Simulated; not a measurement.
**V3Ge: densities and their differences**

Aim: see in V3Ge how the density differs from that of free atoms, which states sit where, how the functional moves the density, where a hole goes and where an added electron goes. The geometry is as listed and is not relaxed.

Method: DFT PBE, scalar-relativistic, plane waves, PAW.

### 1 The starting structure

Symmetry: Pm-3n, No. 223, cubic system. The conventional cell has a = 4.780 Å, b = 4.780 Å, c = 4.780 Å, α = 90.00°, β = 90.00°, γ = 90.00°. V (site symmetry -4m2) is surrounded by 2 V at 2.39 Å and 4 Ge at 2.67 Å. Ge (site symmetry m-3) has 12 V at 2.67 Å as nearest neighbours.

As a file:

```
CELL_PARAMETERS angstrom
4.78000 0.00000 0.00000
0.00000 4.78000 0.00000
0.00000 0.00000 4.78000
ATOMIC_POSITIONS crystal
V 0.25000 0.00000 0.50000
V 0.50000 0.75000 0.00000
V 0.75000 0.00000 0.50000
V 0.50000 0.25000 0.00000
V 0.00000 0.50000 0.75000
V 0.00000 0.50000 0.25000
Ge 0.00000 0.00000 0.00000
Ge 0.50000 0.50000 0.50000
```

The structure comes from the Crystallography Open Database.

### 2 The base run

Contents of input.yaml:

```yaml
crystal:
  lattice:
    - [4.78, 0.0, 0.0]
    - [0.0, 4.78, 0.0]
    - [0.0, 0.0, 4.78]
  atoms:
    - { symbol: V, position: [0.25, 0.0, 0.5], spin: 2.0 }
    - { symbol: V, position: [0.5, 0.75, 0.0], spin: 2.0 }
    - { symbol: V, position: [0.75, 0.0, 0.5], spin: 2.0 }
    - { symbol: V, position: [0.5, 0.25, 0.0], spin: 2.0 }
    - { symbol: V, position: [0.0, 0.5, 0.75], spin: 2.0 }
    - { symbol: V, position: [0.0, 0.5, 0.25], spin: 2.0 }
    - { symbol: Ge, position: [0.0, 0.0, 0.0] }
    - { symbol: Ge, position: [0.5, 0.5, 0.5] }
magnetization:
  spin_polarized: true
basis:
  ecutwfc: 420
  fft_grid_basis: typed
kpoints:
  mp_grid: { grid: [8, 8, 8] }
hamiltonian:
  xc: pbe
  pseudopotentials: { kind: paw }
scf:
  occupations: { method: gaussian, width: 0.05 }
output:
  forces: true
  stress: true
  eigenvalues: true
  bader: true
  write_density: true
  volumetric_format: npy
  populations: true
  elf: true
```

Command:

```
$ dft run input.yaml --threads 2 --pin off --max-ram 4096MiB --backend cpu --events-out ev --progress --plain --runs-dir out
```

What it wrote (excerpt; [...] marks lines left out):

```text
Warning: RAYON_NUM_THREADS=2 ignored (pool sized by the plan → 2); use --threads N
[...]
Pseudopotentials: kind: paw
Pseudopotential: V, paw, valence charge 13, recommended cutoff 420 eV (normal), V.paw
Pseudopotential: Ge, paw, valence charge 14, recommended cutoff 420 eV (normal), Ge.paw
Functional definition: PBE
[...]
Crystal: 8 atoms, lattice volume = 109.215 Å³
Basis set: ecut = 420 eV, 2103 PW (Γ), exchange–correlation on 64×64×64 points (8 copies of the dense FFT grid, shifted against one another)
Bands: 71, of which v1, the nominal top of the filled ones, is band 53 counted from 1 (52 counted from 0)
Symmetry: 48 space group operations
Space group: Pm-3n (ITA 223), of the structure as read, at distance tolerance 4.8e-5 Å
Magnetic group: BNS 223.104 (UNI 1606), of the structure as read, at distance tolerance 4.8e-5 Å
k-points: 35 of 512
[...]
Starting moments: Σ|m| = 12 μB on 6 of 8 sites
[...]
SCF iter   1: F=—  HF=-26070.107021 eV  |F-HF|=—  |Δ(HF+E_count)|=         —  Δρ=1.37e-1 (↑1.37e-1 ↓8.36e-2)  dr2=5.07e0  dr2_m=1.15e1  M=1.611 μB ∫|m|=2.051 μB  β_m=0.30  ethr=3.10e-3  ⟨swp⟩=5.6  Hψ=15084  notcnv=0
[...]
spin=Collinear: Kerker preconditioning applied to the charge; magnetization (m = ρ↑ − ρ↓) channel mixes plain (no charge-response kernel on spin).
[...]
Fermi energy:    16.265393 eV
[...]
--- Forces (eV/Å), atoms counted from 1 ---
  atom   1  V     -0.00000000    -0.00000000     0.00000000
  atom   2  V      0.00000000     0.00000000     0.00000000
  atom   3  V      0.00000000     0.00000000    -0.00000000
  atom   4  V     -0.00000000     0.00000000     0.00000000
  atom   5  V      0.00000000     0.00000000     0.00000000
  atom   6  V      0.00000000     0.00000000     0.00000000
  atom   7  Ge     0.00000000    -0.00000000     0.00000000
  atom   8  Ge     0.00000000    -0.00000000     0.00000000
[...]
--- Stress (GPa, compression-positive) ---
       -1.966137       0.000000      -0.000000
        0.000000      -1.966137       0.000000
       -0.000000       0.000000      -1.966137
  P = ⅓ Tr σ = -1.9661 GPa (-19.661 kbar)
--- Band table (eV; the first three rows and the last of 70) ---
[...]
--- Löwdin populations: 8 sites ---
  site symbol       q [e]    m [muB]
     0      V     12.6344     0.1400
     1      V     12.6344     0.1400
     2      V     12.6344     0.1400
     3      V     12.6344     0.1400
     4      V     12.6344     0.1400
     5      V     12.6344     0.1400
     6     Ge     14.7054    -0.0056
     7     Ge     14.7054    -0.0056
  spilling = 0.007384 (of n_electrons = 106.000000)
--- Bader charges: 8 sites ---
  site symbol  charge [e]  shift [e]    m [muB]
     0      V      0.4189     0.0017     0.1376
     1      V      0.4189     0.0017     0.1376
     2      V      0.4189     0.0017     0.1376
     3      V      0.4189     0.0017     0.1376
     4      V      0.4189     0.0017     0.1376
     5      V      0.4189     0.0017     0.1376
     6     Ge     -1.2566     0.0052     0.0157
     7     Ge     -1.2567     0.0052     0.0157
  estimated error of the sums over rays = 4.7e-4 e
```

It took 1.7 min on 2 threads of Arm Neoverse N1, shared host; peak memory 0.69 GiB.

### 3 Density, ELF and deformation density

Density in a lattice plane of the grid's cell (edges 4.78 and 4.78 Å, at 0.000 of the third edge), which holds V and Ge.

Values in e/Å³, 12 rows by 12 columns:
```
11.12  3.06  0.57  0.31  0.26  0.31  0.36  0.31  0.26  0.31  0.57  3.06
 0.85  0.57  0.37  0.26  0.23  0.26  0.28  0.26  0.23  0.26  0.37  0.57
 0.35  0.31  0.27  0.26  0.25  0.25  0.25  0.25  0.25  0.26  0.27  0.31
 0.27  0.31  0.66  1.17  0.67  0.32  0.28  0.32  0.67  1.17  0.66  0.31
 0.35  0.76  4.41  8.49  4.35  0.77  0.36  0.77  4.35  8.49  4.41  0.76
 0.44  1.40  8.87 16.25  8.87  1.40  0.44  1.40  8.87 16.25  8.87  1.40
 0.35  0.76  4.41  8.49  4.35  0.77  0.36  0.77  4.35  8.49  4.41  0.76
 0.27  0.31  0.66  1.17  0.67  0.32  0.28  0.32  0.67  1.17  0.66  0.31
 0.35  0.31  0.27  0.26  0.25  0.25  0.25  0.25  0.25  0.26  0.27  0.31
 0.85  0.57  0.37  0.26  0.23  0.26  0.28  0.26  0.23  0.26  0.37  0.57
11.12  3.06  0.57  0.31  0.26  0.31  0.36  0.31  0.26  0.31  0.57  3.06
55.41 11.12  0.85  0.35  0.27  0.35  0.44  0.35  0.27  0.35  0.85 11.12
```
Columns run along the first of these edges and rows up along the second, over one cell in 12 and 12 even steps from the bottom left corner. Atoms in the plane (fractional): V at (0.25, 0.50), V at (0.75, 0.50), Ge at (0.00, 0.00).

ELF in the same plane.

Values, 12 rows by 12 columns:
```
0.04 0.17 0.40 0.53 0.40 0.31 0.31 0.31 0.40 0.53 0.40 0.17
0.36 0.39 0.47 0.49 0.47 0.46 0.47 0.46 0.47 0.49 0.47 0.39
0.50 0.42 0.25 0.19 0.27 0.48 0.60 0.48 0.27 0.19 0.25 0.42
0.35 0.15 0.18 0.33 0.20 0.23 0.47 0.23 0.20 0.33 0.18 0.15
0.26 0.24 0.65 0.75 0.63 0.26 0.31 0.26 0.63 0.75 0.65 0.24
0.27 0.41 0.75 0.71 0.75 0.41 0.27 0.41 0.75 0.71 0.75 0.41
0.26 0.24 0.65 0.75 0.63 0.26 0.31 0.26 0.63 0.75 0.65 0.24
0.35 0.15 0.18 0.33 0.20 0.23 0.47 0.23 0.20 0.33 0.18 0.15
0.50 0.42 0.25 0.19 0.27 0.48 0.60 0.48 0.27 0.19 0.25 0.42
0.36 0.39 0.47 0.49 0.47 0.46 0.47 0.46 0.47 0.49 0.47 0.39
0.04 0.17 0.40 0.53 0.40 0.31 0.31 0.31 0.40 0.53 0.40 0.17
0.14 0.04 0.36 0.50 0.35 0.26 0.27 0.26 0.35 0.50 0.36 0.04
```
Columns run along the first of these edges and rows up along the second, over one cell in 12 and 12 even steps from the bottom left corner. Atoms in the plane (fractional): V at (0.25, 0.50), V at (0.75, 0.50), Ge at (0.00, 0.00).

Both are smooth fields of the valence electrons: close to the nuclei they are not physical.

Spin density (up less down) in a lattice plane of the grid's cell (edges 4.78 and 4.78 Å, at 0.000 of the third edge), which holds V and Ge.

Ten even steps from ' ' (0.00 e/Å³) to '@' (0.14 e/Å³):
```
                                                
                                                
                                                
                                                
                                                
            ..                      ..          
          ..::....              ....::..        
        ..--==--..              ..--==--..      
    ..::--**##**--::..      ..::--**##**--::..  
  ....--++%%@@%%++--....  ....--++%%@@%%++--....
    ..::--**##**--::..      ..::--**##**--::..  
        ..--==--..              ..--==--..      
          ..::....              ....::..        
            ..                      ..          
                                                
                                                
                                                
                                                
                                                
                                                
```
Columns run along the first of these edges and rows up along the second, over one cell in 24 and 20 even steps from the bottom left corner. Atoms in the plane (fractional): V at (0.25, 0.50), V at (0.75, 0.50), Ge at (0.00, 0.00).

Maxima of ELF outside the ion cores: 0.60 between the atoms, 1.6 Å from V; 0.55 beside Ge, off the lines to its neighbours, 1.2 Å from Ge.

The reference for the deformation density is the superposition of neutral spherical atoms (taken from a run stopped after its first cycle, not shown).

Deformation density: the crystal less neutral atoms. These are valence pseudo-densities (PAW): inside the atomic spheres they are not the true ones.

Deformation density in a lattice plane of the grid's cell (edges 4.78 and 4.78 Å, at 0.000 of the third edge), which holds V and Ge.

Ten even steps from '0' (-132.95 × 10⁻³ e/Å³) to '9' (376.46 × 10⁻³ e/Å³):
```
531012333334443333321013
100122333333333333322100
111222333333333333322211
222222233333333333222222
222222222333333322222222
322211122233333222111222
322111111233333211111122
332101100133333100110123
444321101344444310112344
445531013554445531013554
444321101344444310112344
332101100133333100110123
322111111233333211111122
322211122233333222111222
222222222333333322222222
222222233333333333222222
111222333333333333322211
100122333333333333322100
531012333334443333321013
961012233334443333221016
```
Columns run along the first of these edges and rows up along the second, over one cell in 24 and 20 even steps from the bottom left corner. Atoms in the plane (fractional): V at (0.25, 0.50), V at (0.75, 0.50), Ge at (0.00, 0.00).

> Where does charge go when the atoms form this crystal?

V–V (2.39 Å): Δρ is +0.1 e/Å³ at the midpoint.
Ge–V (2.67 Å): Δρ is about zero at the midpoint.
In all about 0.19 e an atom is rearranged against the free atoms.
Bader charges: V +0.42 and Ge −1.26 e.

> Metal or insulator at this level?

It is metallic at this level of theory.

### 4 Energy-resolved densities and projections

The windows are set from the levels of the base run, in eV from its Fermi level.

Contents of input.yaml:

```yaml
crystal:
  lattice:
    - [4.78, 0.0, 0.0]
    - [0.0, 4.78, 0.0]
    - [0.0, 0.0, 4.78]
  atoms:
    - { symbol: V, position: [0.25, 0.0, 0.5], spin: 0.11 }
    - { symbol: V, position: [0.5, 0.75, 0.0], spin: 0.11 }
    - { symbol: V, position: [0.75, 0.0, 0.5], spin: 0.11 }
    - { symbol: V, position: [0.5, 0.25, 0.0], spin: 0.11 }
    - { symbol: V, position: [0.0, 0.5, 0.75], spin: 0.11 }
    - { symbol: V, position: [0.0, 0.5, 0.25], spin: 0.11 }
    - { symbol: Ge, position: [0.0, 0.0, 0.0] }
    - { symbol: Ge, position: [0.5, 0.5, 0.5] }
magnetization:
  spin_polarized: true
basis:
  ecutwfc: 420
  fft_grid_basis: typed
kpoints:
  mp_grid: { grid: [8, 8, 8] }
hamiltonian:
  xc: pbe
  pseudopotentials: { kind: paw }
scf:
  occupations: { method: gaussian, width: 0.05 }
  n_extra_bands: 10
output:
  forces: true
  stress: false
  eigenvalues: true
  bader: false
  write_density: false
  volumetric_format: npy
  populations: true
  band_densities:
    - { e_range: [-0.25, 0.25] }
    - { e_range: [-1.2, 0.0] }
    - { e_range: [0.0, 1.2] }
    - { e_range: [-5.46, -3.63] }
    - { e_range: [-3.63, -1.81] }
    - { e_range: [-10.58, -8.56] }
    - { e_range: [-23.93, -23.85] }
  dos:
    e_range: [-30, 8]
    de: 0.02
    method: { smearing: { sigma: 0.03, scheme: gaussian } }
    projected: { site_lists: { Ge: [Ge], V: [V] } }
checkpoint:
  read: start.run
  write: ck
  compress: false
  write_wavefunctions: false
  write_every: 100000
```

Command:

```
$ dft run input.yaml --threads 2 --pin off --max-ram 4096MiB --backend cpu --events-out ev --progress --plain --runs-dir out
```

What it wrote (excerpt; [...] marks lines left out):

```text
Warning: the band count 63 (scf.n_extra_bands) hosts the net moment |M| = 0.6600 μB (N_el = 106) but caps the reachable moment at 2·n_bands − N_el = 20.0000 μB, below the 64 bands that the automatic rule leaves for it — a moment growing past the seed, or the majority channel's smearing [...]
Warning: checkpoint.read: spin seed differs: saved c6a64899c699…, current ccefdc0e2cf0…; the loaded state replaces the seed-built initial guess (but the starting_ns of a DFT+U solve that opens without the state's occupation matrices), so the run may converge into the producing seed's [...]
Warning: RAYON_NUM_THREADS=2 ignored (pool sized by the plan → 2); use --threads N
scf.n_extra_bands = 10 over 53 filled bands (N_el = 106.0): the run solves 63 bands
[...]
[... 4 set-up lines as earlier in the session ...]
[...]
Crystal: 8 atoms, lattice volume = 109.215 Å³
Basis set: ecut = 420 eV, 2103 PW (Γ), exchange–correlation on 64×64×64 points (8 copies of the dense FFT grid, shifted against one another)
[...]
  atom   6  V     -0.00000000     0.00000000     0.00000000
  atom   7  Ge     0.00000000     0.00000000     0.00000000
  atom   8  Ge     0.00000000    -0.00000000     0.00000000
[...]
--- Band table (eV; the first three rows and the last of 70) ---
[...]
--- Löwdin populations: 8 sites ---
  site symbol       q [e]    m [muB]
     0      V     12.6344     0.1400
     1      V     12.6344     0.1400
     2      V     12.6344     0.1400
     3      V     12.6344     0.1400
     4      V     12.6344     0.1400
     5      V     12.6344     0.1400
     6     Ge     14.7054    -0.0056
     7     Ge     14.7054    -0.0056
  spilling = 0.007384 (of n_electrons = 106.000000)
--- Band densities, each state counted as filled ---
  window                                       electrons  max residual (eV)  cut levels
  e_range: [-0.25, 0.25]             2.619141 + 3.029297             8.9e-5           0
  e_range: [-1.2, 0]                 6.710938 + 5.988281             1.2e-6           0
  e_range: [0, 1.2]                  3.060547 + 3.558594             1.3e-4           0
  e_range: [-5.46, -3.63]            2.443359 + 2.304688             7.7e-7           0
  e_range: [-3.63, -1.81]            5.046875 + 4.750000             6.2e-7           0
  e_range: [-10.58, -8.56]           2.000000 + 2.000000             9.8e-7           0
  e_range: [-23.93, -23.85]        10.000000 + 10.000000             3.9e-7           0
```

It took 41 s on 2 threads of Arm Neoverse N1, shared host; peak memory 0.61 GiB.

| window (eV from the Fermi level) | what it holds | electrons a cell | main Löwdin character |
| --- | --- | --- | --- |
| −23.93 to −23.85 eV | a separate group of bands (semicore or deep states) | 20.00 | Ge 3d (over 95 %) |
| −10.6 to −8.6 eV | a separate group of bands | 4.00 | Ge 4s (65 %), V 4s (25 %) and V 3d (10 %) |
| −5.5 to −3.6 eV | the lower third of the occupied valence band | 4.75 | Ge 4p (45 %), V 3d (25 %) and V 4s (20 %) |
| −3.6 to −1.8 eV | the middle third of the occupied valence band | 9.80 | V 3d (60 %) and Ge 4p (35 %) |
| −1.2 to 0.0 eV | the filled states just under the Fermi level | 12.70 | V 3d (90 %) |
| −0.25 to +0.25 eV | the states at the Fermi level | 5.65 | V 3d (90 %) |
| 0.0 to +1.2 eV | the empty states just over the Fermi level | 6.62 | V 3d (95 %) |

Density of the states at the Fermi level, scaled to one electron a cell, in a lattice plane of the grid's cell (edges 4.78 and 4.78 Å, at 0.000 of the third edge), which holds V and Ge.

Ten even steps from ' ' (1.08 × 10⁻³ per Å³) to '@' (148.44 × 10⁻³ per Å³):
```
                                                
                                                
                                                
                                                
                                                
                                                
          ......                  ......        
        ..--==--..              ..--==--..      
      ..--**##**--..          ..--**##**--..    
    ..::==%%@@%%==::..      ..::==%%@@%%==::..  
      ..--**##**--..          ..--**##**--..    
        ..--==--..              ..--==--..      
          ......                  ......        
                                                
                                                
                                                
                                                
                                                
                                                
                                                
```
Columns run along the first of these edges and rows up along the second, over one cell in 24 and 20 even steps from the bottom left corner. Atoms in the plane (fractional): V at (0.25, 0.50), V at (0.75, 0.50), Ge at (0.00, 0.00).

Projected on a minimal set of atomic orbitals (Löwdin), they are V 3d (90 %). In space (atomic cells sized by Bader volumes) the density divides as V about 90 % and Ge about 10 %. Its net spin polarisation is −7 % (up less down). 

### 5 The same cell with PBEsol

Contents of input.yaml:

```yaml
crystal:
  lattice:
    - [4.78, 0.0, 0.0]
    - [0.0, 4.78, 0.0]
    - [0.0, 0.0, 4.78]
  atoms:
    - { symbol: V, position: [0.25, 0.0, 0.5], spin: 0.11 }
    - { symbol: V, position: [0.5, 0.75, 0.0], spin: 0.11 }
    - { symbol: V, position: [0.75, 0.0, 0.5], spin: 0.11 }
    - { symbol: V, position: [0.5, 0.25, 0.0], spin: 0.11 }
    - { symbol: V, position: [0.0, 0.5, 0.75], spin: 0.11 }
    - { symbol: V, position: [0.0, 0.5, 0.25], spin: 0.11 }
    - { symbol: Ge, position: [0.0, 0.0, 0.0] }
    - { symbol: Ge, position: [0.5, 0.5, 0.5] }
magnetization:
  spin_polarized: true
basis:
  ecutwfc: 420
  fft_grid_basis: typed
kpoints:
  mp_grid: { grid: [8, 8, 8] }
hamiltonian:
  xc: pbesol
  pseudopotentials: { kind: paw }
scf:
  occupations: { method: gaussian, width: 0.05 }
output:
  forces: true
  stress: true
  eigenvalues: true
  bader: true
  write_density: true
  volumetric_format: npy
  populations: true
```

Command:

```
$ dft run input.yaml --threads 2 --pin off --max-ram 4096MiB --backend cpu --events-out ev --progress --plain --runs-dir out
```

What it wrote (excerpt; [...] marks lines left out):

```text
Warning: RAYON_NUM_THREADS=2 ignored (pool sized by the plan → 2); use --threads N
[...]
[... 3 set-up lines as earlier in the session ...]
Functional definition: PBEsol
[...]
Crystal: 8 atoms, lattice volume = 109.215 Å³
Basis set: ecut = 420 eV, 2103 PW (Γ), exchange–correlation on 64×64×64 points (8 copies of the dense FFT grid, shifted against one another)
Bands: 64, of which v1, the nominal top of the filled ones, is band 53 counted from 1 (52 counted from 0)
[... 2 set-up lines as earlier in the session ...]
Magnetic group: BNS 223.104 (UNI 1606), of the structure as read, at distance tolerance 4.8e-5 Å
k-points: 35 of 512
[...]
Starting moments: Σ|m| = 0.66 μB on 6 of 8 sites
[...]
        0.000000      -8.692210       0.000000
        0.000000       0.000000      -8.692210
  P = ⅓ Tr σ = -8.6922 GPa (-86.922 kbar)
--- Band table (eV; the first three rows and the last of 70) ---
[...]
--- Löwdin populations: 8 sites ---
  site symbol       q [e]    m [muB]
     0      V     12.6344     0.1331
     1      V     12.6344     0.1331
     2      V     12.6344     0.1331
     3      V     12.6344     0.1331
     4      V     12.6344     0.1331
     5      V     12.6344     0.1331
     6     Ge     14.7028    -0.0042
     7     Ge     14.7028    -0.0042
  spilling = 0.007434 (of n_electrons = 106.000000)
--- Bader charges: 8 sites ---
  site symbol  charge [e]  shift [e]    m [muB]
     0      V      0.4006     0.0020     0.1309
     1      V      0.4006     0.0020     0.1309
     2      V      0.4006     0.0020     0.1309
     3      V      0.4006     0.0020     0.1309
     4      V      0.4006     0.0020     0.1309
     5      V      0.4006     0.0020     0.1309
     6     Ge     -1.2018     0.0059     0.0158
     7     Ge     -1.2018     0.0059     0.0158
  estimated error of the sums over rays = 5.3e-4 e
```

Wall time 87 s (2 threads of Arm Neoverse N1, shared host); peak memory 0.65 GiB.

[end of part 1 of 2]
